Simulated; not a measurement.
**Si: a line through a two-coordinate scan**

Aim: follow the energy of Si (Fd-3m, No. 227; 12 atoms in the cell) along one coordinate, slide along a2, with the other held at slide along a1 = 0.500.

Computed with an electronic-structure code (DFT PBE, scalar-relativistic, plane waves, PAW, unless a step's input says otherwise).

2 further runs of the same task are left out: 2 set aside as unsound or not needed.

## 1. The structure to begin with

Symmetry: Fd-3m, No. 227, cubic system. Conventional cell: a = 5.470 Å, b = 5.470 Å, c = 5.470 Å, α = 90.00°, β = 90.00°, γ = 90.00°. Si (site symmetry -43m) has 4 Si at 2.37 Å as nearest neighbours.

As a file:

```
Si
1.0
     0.00000    2.73476    2.73476
     2.73476    0.00000    2.73476
     2.73476    2.73476    0.00000
Si
2
Direct
  0.50000 0.50000 0.50000
  0.75000 0.75000 0.75000
```

This cell was relaxed beforehand with the same method: volume 20.45 Å³/atom, gap on the mesh 0.62 eV.

## 2. Plan of the line

Gamma surface: rigid slide across a plane, one fault a cell; the plane is (0 1 1) of the conventional cell.

First coordinate, slide along a1: 8 values from 0.000 to 0.875, periodic. Second coordinate, slide along a2: 8 values from 0.000 to 0.875, periodic.

Nothing else is relaxed (rigid halves, spacing across the cut fixed). Energies count from the perfect crystal. Points are written as (first, second).

The two vectors of the plane (Å): (5.470, 0.000, 0.000); (0.000, 2.735, -2.735).

## 3. Point (4/8, 0/8) of the map's two axes

Contents of input.yaml:

```yaml
crystal:
  lattice:
    - [5.4695214896, 0.0, 0.0]
    - [0.0, 2.7347607448, -2.7347607448]
    - [2.7347607448, 8.2042822345, 8.2042822345]
  atoms:
    - { symbol: Si, position: [0.3750083333, 0.0, 0.2499833333] }
    - { symbol: Si, position: [-0.208325, 0.5, 0.41665] }
    - { symbol: Si, position: [0.2083416667, 0.0, 0.5833166667] }
    - { symbol: Si, position: [-0.3749916667, 0.5, 0.7499833333] }
    - { symbol: Si, position: [0.041675, 0.0, 0.91665] }
    - { symbol: Si, position: [-0.0416583333, 0.5, 0.0833166667] }
    - { symbol: Si, position: [0.541675, 0.0, 0.41665] }
    - { symbol: Si, position: [-0.0416583333, 0.5, 0.5833166667] }
    - { symbol: Si, position: [0.3750083333, 0.0, 0.7499833333] }
    - { symbol: Si, position: [-0.208325, 0.5, 0.91665] }
    - { symbol: Si, position: [0.7083416667, 0.0, 0.0833166667] }
    - { symbol: Si, position: [0.1250083333, 0.5, 0.2499833333] }
basis:
  ecutwfc: 420
kpoints:
  mp_grid: { grid: [5, 7, 3] }
hamiltonian:
  xc: pbe
  pseudopotentials: { kind: paw, paw: { folder: soft_1 } }
scf:
  occupations: { method: gaussian, width: 0.05 }
output:
  forces: true
  stress: true
  eigenvalues: true
```

Started as:

```sh
$ dft run input.yaml --threads 2 --pin off --max-ram 4096MiB --backend cpu --events-out ev --progress --plain --runs-dir out
```

What it wrote, cut to the lines that bear on the results:

```text
Warning: crystal.symmetry: narrowed to the stabiliser of the k-point mesh — unitary ops 8 → 4; excluded 4 operations that carry a point of the 5×7×3 mesh (shift [0, 0, 0]) off the mesh (the run samples exactly the mesh kpoints.mp_grid names, as under crystal.symmetry.detect: false, and [...]
Warning: RAYON_NUM_THREADS=2 ignored (pool sized by the plan → 2); use --threads N
[...]
Pseudopotentials: kind: paw
Pseudopotential: Si, paw, valence charge 4, recommended cutoff 420 eV (normal), <dir>
Functional definition: PBE
[...]
Crystal: 12 atoms, lattice volume = 245.437 Å³
Basis set: ecut = 420 eV, 4803 PW (Γ), exchange–correlation on 80×54×160 points (8 copies of the dense FFT grid, shifted against one another)
Bands: 36, of which v1, the nominal top of the filled ones, is band 24 counted from 1 (23 counted from 0)
Symmetry: 4 space group operations
k-points: 32 of 105
[...]
SCF iter   1: F=—  HF=-7626.986113 eV  |F-HF|=—  |Δ(HF+E_count)|=         —  Δρ=4.18e-2  dr2=5.12e0  ethr=3.10e-3  ⟨swp⟩=7.3  Hψ=6694  notcnv=0  defer=17
[...]
SCF iter  11: F=-7625.687056 eV  HF=-7625.687056 eV  |F-HF|=6.37e-9  |Δ(HF+E_count)|=   4.09e-9  Δρ=6.30e-7  dr2=9.33e-9  ethr=2.08e-10  ⟨swp⟩=4.0  Hψ=3186  notcnv=0
[...]
SCF converged after 11 iterations
Free energy (F): -7625.687056 eV
[...]
E sigma→0 (E₀):  -7625.682209 eV
Entropy (-TS):   -0.009694 eV (-0.808 meV/atom)
Fermi energy:    6.141597 eV
[...]
--- Forces (eV/Å), atoms counted from 1 ---
  atom   1  Si    -0.25655160    -0.01269527    -0.01269527
  atom   2  Si    -0.08733666    -0.02199944    -0.02199944
  atom   3  Si    -0.07912159     0.02235457     0.02235457
  atom   4  Si    -0.27281027     0.00818096     0.00818096
  atom   5  Si     0.85461782    -0.40784618    -0.40784618
  atom   6  Si     0.83695254     0.38941769     0.38941769
  atom   7  Si     0.07912159    -0.02235457    -0.02235457
  atom   8  Si     0.08733666     0.02199944     0.02199944
[...]
--- Stress (GPa, compression-positive) ---
        3.120320      -0.041183      -0.041183
       -0.041183       1.364332      -1.165010
       -0.041183      -1.165010       1.364332
  P = ⅓ Tr σ = 1.9497 GPa (19.497 kbar)
--- Band table (eV; the first three rows and the last of 32) ---
[...]
```

It took 21 s on 2 threads of Arm Neoverse N1, shared host; peak memory 0.55 GiB.

Energy on the map's scale: 191 meV/Å².

## 4. Variant: symmetry.detect false, mixing.algorithm msr1, mixing.beta 0.5, lower_state_search off, ecutwfc left out

input.yaml: that of step 3 with these lines changed.

```diff
@@ -18,4 +18,3 @@
     - { symbol: Si, position: [0.1250083333, 0.5, 0.2499833333] }
-basis:
-  ecutwfc: 420
+  symmetry: { detect: false }
 kpoints:
@@ -27,5 +26,7 @@
   occupations: { method: gaussian, width: 0.05 }
+  mixing: { algorithm: msr1, beta: 0.5 }
+  lower_state_search: "off"
 output:
   forces: true
+  eigenvalues: true
   stress: true
-  eigenvalues: true
```

Started as:

```sh
$ dft run input.yaml --threads 2 --pin off --max-ram 4096MiB --backend cpu --events-out ev --progress --plain --runs-dir out
```

What it wrote, cut to the lines that bear on the results:

```text
Warning: RAYON_NUM_THREADS=2 ignored (pool sized by the plan → 2); use --threads N
[...]
Pseudopotentials: kind: paw
Pseudopotential: Si, paw, valence charge 4, recommended cutoff 420 eV (normal), <dir>
Functional definition: PBE
[...]
Crystal: 12 atoms, lattice volume = 245.437 Å³
Basis set: ecut = 420 eV, 4803 PW (Γ), exchange–correlation on 80×54×160 points (8 copies of the dense FFT grid, shifted against one another)
Bands: 36, of which v1, the nominal top of the filled ones, is band 24 counted from 1 (23 counted from 0)
Symmetry: 1 space group operations
k-points: 53 of 105 (time reversal used)
[...]
SCF iter   1: F=—  HF=-7626.986090 eV  |F-HF|=—  |Δ(HF+E_count)|=         —  Δρ=4.18e-2  dr2=5.12e0  ethr=3.10e-3  ⟨swp⟩=7.4  Hψ=11098  notcnv=0  defer=23
[...]
SCF iter  11: F=-7625.687056 eV  HF=-7625.687056 eV  |F-HF|=6.31e-9  |Δ(HF+E_count)|=   4.07e-9  Δρ=6.18e-7  dr2=9.23e-9  ethr=2.08e-10  ⟨swp⟩=4.0  Hψ=5269  notcnv=0
[...]
SCF converged after 11 iterations
Free energy (F): -7625.687056 eV
[...]
E sigma→0 (E₀):  -7625.682209 eV
Entropy (-TS):   -0.009694 eV (-0.808 meV/atom)
Fermi energy:    6.141597 eV
[...]
--- Forces (eV/Å), atoms counted from 1 ---
  atom   1  Si    -0.25655126    -0.01269563    -0.01269562
  atom   2  Si    -0.08733673    -0.02199957    -0.02199958
  atom   3  Si    -0.07912167     0.02235471     0.02235471
  atom   4  Si    -0.27281013     0.00818121     0.00818121
  atom   5  Si     0.85462171    -0.40784998    -0.40784992
  atom   6  Si     0.83695614     0.38942145     0.38942147
  atom   7  Si     0.07912163    -0.02235471    -0.02235470
  atom   8  Si     0.08733675     0.02199960     0.02199959
[...]
--- Stress (GPa, compression-positive) ---
        3.120328      -0.041183      -0.041183
       -0.041183       1.364331      -1.164997
       -0.041183      -1.164997       1.364331
  P = ⅓ Tr σ = 1.9497 GPa (19.497 kbar)
--- Band table (eV; the first three rows and the last of 53) ---
[...]
```

Run time: 40 s. Hardware: 2 threads of Arm Neoverse N1, shared host; peak memory 0.62 GiB.

```
    run     ending  energy change  pressure (GPa)  gap (eV)  force (eV/Å)  cycles  time
 step 3  converged              0             1.9      0.00          1.03      11  21 s
variant  converged   0.0 meV/atom             1.9      0.00          1.03      11  40 s
```

The changed input (use of symmetry, mixing and search for lower states) leaves the energy the same to the digits printed. Cost: 40 s against 21 s.

## 5. Point (4/8, 1/8) of the map's two axes

Contents of input.yaml:

```yaml
crystal:
  lattice:
    - [5.4695214896, 0.0, 0.0]
    - [0.0, 2.7347607448, -2.7347607448]
    - [2.7347607448, 8.5461273276, 7.8624371414]
  atoms:
    - { symbol: Si, position: [0.3750083333, -0.0312479167, 0.2499833333] }
    - { symbol: Si, position: [-0.208325, 0.44791875, 0.41665] }
    - { symbol: Si, position: [0.2083416667, -0.0729145833, 0.5833166667] }
    - { symbol: Si, position: [-0.3749916667, 0.4062520833, 0.7499833333] }
    - { symbol: Si, position: [0.041675, -0.11458125, 0.91665] }
    - { symbol: Si, position: [-0.0416583333, 0.4895854167, 0.0833166667] }
    - { symbol: Si, position: [0.541675, -0.05208125, 0.41665] }
    - { symbol: Si, position: [-0.0416583333, 0.4270854167, 0.5833166667] }
    - { symbol: Si, position: [0.3750083333, -0.0937479167, 0.7499833333] }
    - { symbol: Si, position: [-0.208325, 0.38541875, 0.91665] }
    - { symbol: Si, position: [0.7083416667, -0.0104145833, 0.0833166667] }
    - { symbol: Si, position: [0.1250083333, 0.4687520833, 0.2499833333] }
basis:
  ecutwfc: 420
kpoints:
  mp_grid: { grid: [5, 7, 3] }
hamiltonian:
  xc: pbe
  pseudopotentials: { kind: paw, paw: { folder: soft_1 } }
scf:
  occupations: { method: gaussian, width: 0.05 }
output:
  forces: true
  stress: true
  eigenvalues: true
```

Started as:

```sh
$ dft run input.yaml --threads 2 --pin off --max-ram 4096MiB --backend cpu --events-out ev --progress --plain --runs-dir out
```

What it wrote, cut to the lines that bear on the results:

```text
Warning: crystal.symmetry: narrowed to the stabiliser of the k-point mesh — unitary ops 4 → 2; excluded 2 operations that carry a point of the 5×7×3 mesh (shift [0, 0, 0]) off the mesh (the run samples exactly the mesh kpoints.mp_grid names, as under crystal.symmetry.detect: false, and [...]
Warning: RAYON_NUM_THREADS=2 ignored (pool sized by the plan → 2); use --threads N
[...]
Pseudopotentials: kind: paw
Pseudopotential: Si, paw, valence charge 4, recommended cutoff 420 eV (normal), <dir>
Functional definition: PBE
[...]
Crystal: 12 atoms, lattice volume = 245.437 Å³
Basis set: ecut = 420 eV, 4823 PW (Γ), exchange–correlation on 80×54×160 points (8 copies of the dense FFT grid, shifted against one another)
Bands: 36, of which v1, the nominal top of the filled ones, is band 24 counted from 1 (23 counted from 0)
Symmetry: 2 space group operations
k-points: 53 of 105
[...]
SCF iter   1: F=—  HF=-7627.964444 eV  |F-HF|=—  |Δ(HF+E_count)|=         —  Δρ=4.30e-2  dr2=4.79e0  ethr=3.10e-3  ⟨swp⟩=8.0  Hψ=11397  notcnv=0  defer=33
[...]
SCF iter   9: F=-7626.742682 eV  HF=-7626.742682 eV  |F-HF|=4.50e-9  |Δ(HF+E_count)|=   1.18e-7  Δρ=1.14e-6  dr2=5.72e-9  ethr=2.08e-10  ⟨swp⟩=13.1  Hψ=9077  notcnv=0
[...]
SCF converged after 9 iterations
Free energy (F): -7626.742682 eV
[...]
E sigma→0 (E₀):  -7626.742419 eV
Entropy (-TS):   -0.000527 eV (-0.044 meV/atom)
Fermi energy:    6.119668 eV
[...]
--- Forces (eV/Å), atoms counted from 1 ---
  atom   1  Si    -0.24096283     0.16898808    -0.17794616
  atom   2  Si    -0.07066597    -0.00127014    -0.02472899
  atom   3  Si    -0.06963910     0.00021465     0.02470063
  atom   4  Si    -0.24032238    -0.16840612     0.17996630
  atom   5  Si     1.12506798    -1.53190553     0.05674642
  atom   6  Si     1.12673045     1.53186846    -0.05517054
  atom   7  Si     0.06963910    -0.00021465    -0.02470063
  atom   8  Si     0.07066597     0.00127014     0.02472899
[...]
--- Stress (GPa, compression-positive) ---
        3.513233       0.003024       0.000006
        0.003024       6.163083       1.125127
        0.000006       1.125127      -4.217628
  P = ⅓ Tr σ = 1.8196 GPa (18.196 kbar)
--- Band table (eV; the first three rows and the last of 53) ---
[...]
```

It took 28 s on 2 threads of Arm Neoverse N1, shared host; peak memory 0.65 GiB.

Energy on the map's scale: 141 meV/Å².

## 6. The run at (4/8, 2/8) of the map's two axes

Contents of input.yaml:

```yaml
crystal:
  lattice:
    - [5.4695214896, 0.0, 0.0]
    - [0.0, 2.7347607448, -2.7347607448]
    - [2.7347607448, 8.8879724207, 7.5205920483]
  atoms:
    - { symbol: Si, position: [0.3750083333, -0.0624958333, 0.2499833333] }
    - { symbol: Si, position: [-0.208325, 0.3958375, 0.41665] }
    - { symbol: Si, position: [0.2083416667, -0.1458291667, 0.5833166667] }
    - { symbol: Si, position: [-0.3749916667, 0.3125041667, 0.7499833333] }
    - { symbol: Si, position: [0.041675, -0.2291625, 0.91665] }
    - { symbol: Si, position: [-0.0416583333, 0.4791708333, 0.0833166667] }
    - { symbol: Si, position: [0.541675, -0.1041625, 0.41665] }
    - { symbol: Si, position: [-0.0416583333, 0.3541708333, 0.5833166667] }
    - { symbol: Si, position: [0.3750083333, -0.1874958333, 0.7499833333] }
    - { symbol: Si, position: [-0.208325, 0.2708375, 0.91665] }
    - { symbol: Si, position: [0.7083416667, -0.0208291667, 0.0833166667] }
    - { symbol: Si, position: [0.1250083333, 0.4375041667, 0.2499833333] }
basis:
  ecutwfc: 420
kpoints:
  mp_grid: { grid: [5, 7, 3] }
hamiltonian:
  xc: pbe
  pseudopotentials: { kind: paw, paw: { folder: soft_1 } }
scf:
  occupations: { method: gaussian, width: 0.05 }
output:
  forces: true
  stress: true
  eigenvalues: true
```

Started as:

```sh
$ dft run input.yaml --threads 2 --pin off --max-ram 4096MiB --backend cpu --events-out ev --progress --plain --runs-dir out
```

What it wrote, cut to the lines that bear on the results:

```text
Warning: crystal.symmetry: narrowed to the stabiliser of the k-point mesh — unitary ops 4 → 2; excluded 2 operations that carry a point of the 5×7×3 mesh (shift [0, 0, 0]) off the mesh (the run samples exactly the mesh kpoints.mp_grid names, as under crystal.symmetry.detect: false, and [...]
Warning: RAYON_NUM_THREADS=2 ignored (pool sized by the plan → 2); use --threads N
[...]
Pseudopotentials: kind: paw
Pseudopotential: Si, paw, valence charge 4, recommended cutoff 420 eV (normal), <dir>
Functional definition: PBE
[...]
Crystal: 12 atoms, lattice volume = 245.437 Å³
Basis set: ecut = 420 eV, 4791 PW (Γ), exchange–correlation on 80×54×160 points (8 copies of the dense FFT grid, shifted against one another)
Bands: 36, of which v1, the nominal top of the filled ones, is band 24 counted from 1 (23 counted from 0)
Symmetry: 2 space group operations
k-points: 53 of 105
[...]
SCF iter   1: F=—  HF=-7628.879448 eV  |F-HF|=—  |Δ(HF+E_count)|=         —  Δρ=4.56e-2  dr2=5.53e0  ethr=3.10e-3  ⟨swp⟩=9.0  Hψ=12018  notcnv=0  defer=26
[...]
SCF iter   9: F=-7627.424656 eV  HF=-7627.424656 eV  |F-HF|=4.70e-9  |Δ(HF+E_count)|=   1.17e-7  Δρ=9.02e-7  dr2=2.60e-9  ethr=2.08e-10  ⟨swp⟩=13.4  Hψ=9693  notcnv=0
[...]
SCF converged after 9 iterations
Free energy (F): -7627.424656 eV
[...]
E sigma→0 (E₀):  -7627.424656 eV
Fermi energy:    6.227950 eV
[...]
--- Forces (eV/Å), atoms counted from 1 ---
  atom   1  Si    -0.20399648     0.14483290    -0.14410031
  atom   2  Si    -0.06279795    -0.01120535    -0.02272794
  atom   3  Si    -0.06219472     0.01089490     0.02289220
  atom   4  Si    -0.20378144    -0.14422860     0.14524240
  atom   5  Si     0.64770358    -1.60685850    -2.19531691
  atom   6  Si     0.64842142     1.60701871     2.19593222
  atom   7  Si     0.06219472    -0.01089490    -0.02289220
  atom   8  Si     0.06279795     0.01120535     0.02272794
[...]
--- Stress (GPa, compression-positive) ---
        2.465474      -0.000253      -0.001869
       -0.000253       4.358613       2.539344
       -0.001869       2.539344       2.800172
  P = ⅓ Tr σ = 3.2081 GPa (32.081 kbar)
--- Band table (eV; the first three rows and the last of 53) ---
[...]
```

Wall time 32 s (2 threads of Arm Neoverse N1, shared host); peak memory 0.65 GiB.

On the map this point reads 109 meV/Å².

## 7. Changing settings: dispersion d3bj, chi_scale 0.0, ecutwfc left out

input.yaml: that of step 6 with these lines changed.

```diff
@@ -18,4 +18,2 @@
     - { symbol: Si, position: [0.1250083333, 0.4375041667, 0.2499833333] }
-basis:
-  ecutwfc: 420
 kpoints:
@@ -25,7 +23,9 @@
   pseudopotentials: { kind: paw, paw: { folder: soft_1 } }
+  dispersion: d3bj
 scf:
   occupations: { method: gaussian, width: 0.05 }
+  initial_density: { chi_scale: 0.0 }
 output:
   forces: true
+  eigenvalues: true
   stress: true
-  eigenvalues: true
```

Started as:

```sh
$ dft run input.yaml --threads 2 --pin off --max-ram 4096MiB --backend cpu --events-out ev --progress --plain --runs-dir out
```

What it wrote, cut to the lines that bear on the results:

```text
Warning: crystal.symmetry: narrowed to the stabiliser of the k-point mesh — unitary ops 4 → 2; excluded 2 operations that carry a point of the 5×7×3 mesh (shift [0, 0, 0]) off the mesh (the run samples exactly the mesh kpoints.mp_grid names, as under crystal.symmetry.detect: false, and [...]
Warning: RAYON_NUM_THREADS=2 ignored (pool sized by the plan → 2); use --threads N
[...]
Pseudopotentials: kind: paw
Pseudopotential: Si, paw, valence charge 4, recommended cutoff 420 eV (normal), <dir>
Functional definition: PBE
[...]
Crystal: 12 atoms, lattice volume = 245.437 Å³
Basis set: ecut = 420 eV, 4791 PW (Γ), exchange–correlation on 80×54×160 points (8 copies of the dense FFT grid, shifted against one another)
Bands: 36, of which v1, the nominal top of the filled ones, is band 24 counted from 1 (23 counted from 0)
Symmetry: 2 space group operations
k-points: 53 of 105
[...]
SCF iter   1: F=—  HF=-7632.526769 eV  |F-HF|=—  |Δ(HF+E_count)|=         —  Δρ=4.56e-2  dr2=5.53e0  ethr=3.10e-3  ⟨swp⟩=9.0  Hψ=12018  notcnv=0  defer=26
[...]
SCF iter   9: F=-7631.071977 eV  HF=-7631.071977 eV  |F-HF|=4.70e-9  |Δ(HF+E_count)|=   1.17e-7  Δρ=9.02e-7  dr2=2.60e-9  ethr=2.08e-10  ⟨swp⟩=13.4  Hψ=9693  notcnv=0
[...]
SCF converged after 9 iterations
Free energy (F): -7631.071977 eV
[...]
E sigma→0 (E₀):  -7631.071977 eV
Fermi energy:    6.227950 eV
[...]
--- Forces (eV/Å), atoms counted from 1 ---
  atom   1  Si    -0.19356189     0.13730937    -0.15081366
  atom   2  Si    -0.06363557    -0.01193003    -0.02346420
  atom   3  Si    -0.06303234     0.01161958     0.02362846
  atom   4  Si    -0.19334685    -0.13670506     0.15195576
  atom   5  Si     0.65763455    -1.60997895    -2.19716618
  atom   6  Si     0.65835240     1.61013916     2.19778148
  atom   7  Si     0.06303234    -0.01161958    -0.02362846
  atom   8  Si     0.06363557     0.01193003     0.02346420
[...]
--- Stress (GPa, compression-positive) ---
        0.076634      -0.000253      -0.001869
       -0.000253       1.987673       2.525283
       -0.001869       2.525283       0.433156
  P = ⅓ Tr σ = 0.8325 GPa (8.325 kbar)
--- Band table (eV; the first three rows and the last of 53) ---
[...]
```

Run time: 31 s. Hardware: 2 threads of Arm Neoverse N1, shared host; peak memory 0.63 GiB.

```
    run     ending                                     energy change  pressure (GPa)  gap (eV)  force (eV/Å)  cycles  time
 step 6  converged                                                 0             3.2      0.51          2.80       9  32 s
variant  converged  -303.9 meV/atom (offset of the dispersion model)             0.8      0.51          2.80       9  31 s
```

Changing the dispersion term and start moves the energy by -303.9 meV/atom, and the pressure goes from 3.2 to 0.8 GPa. The dispersion term adds attraction between atoms and pulls the pressure down.

[end of part 1 of 2]
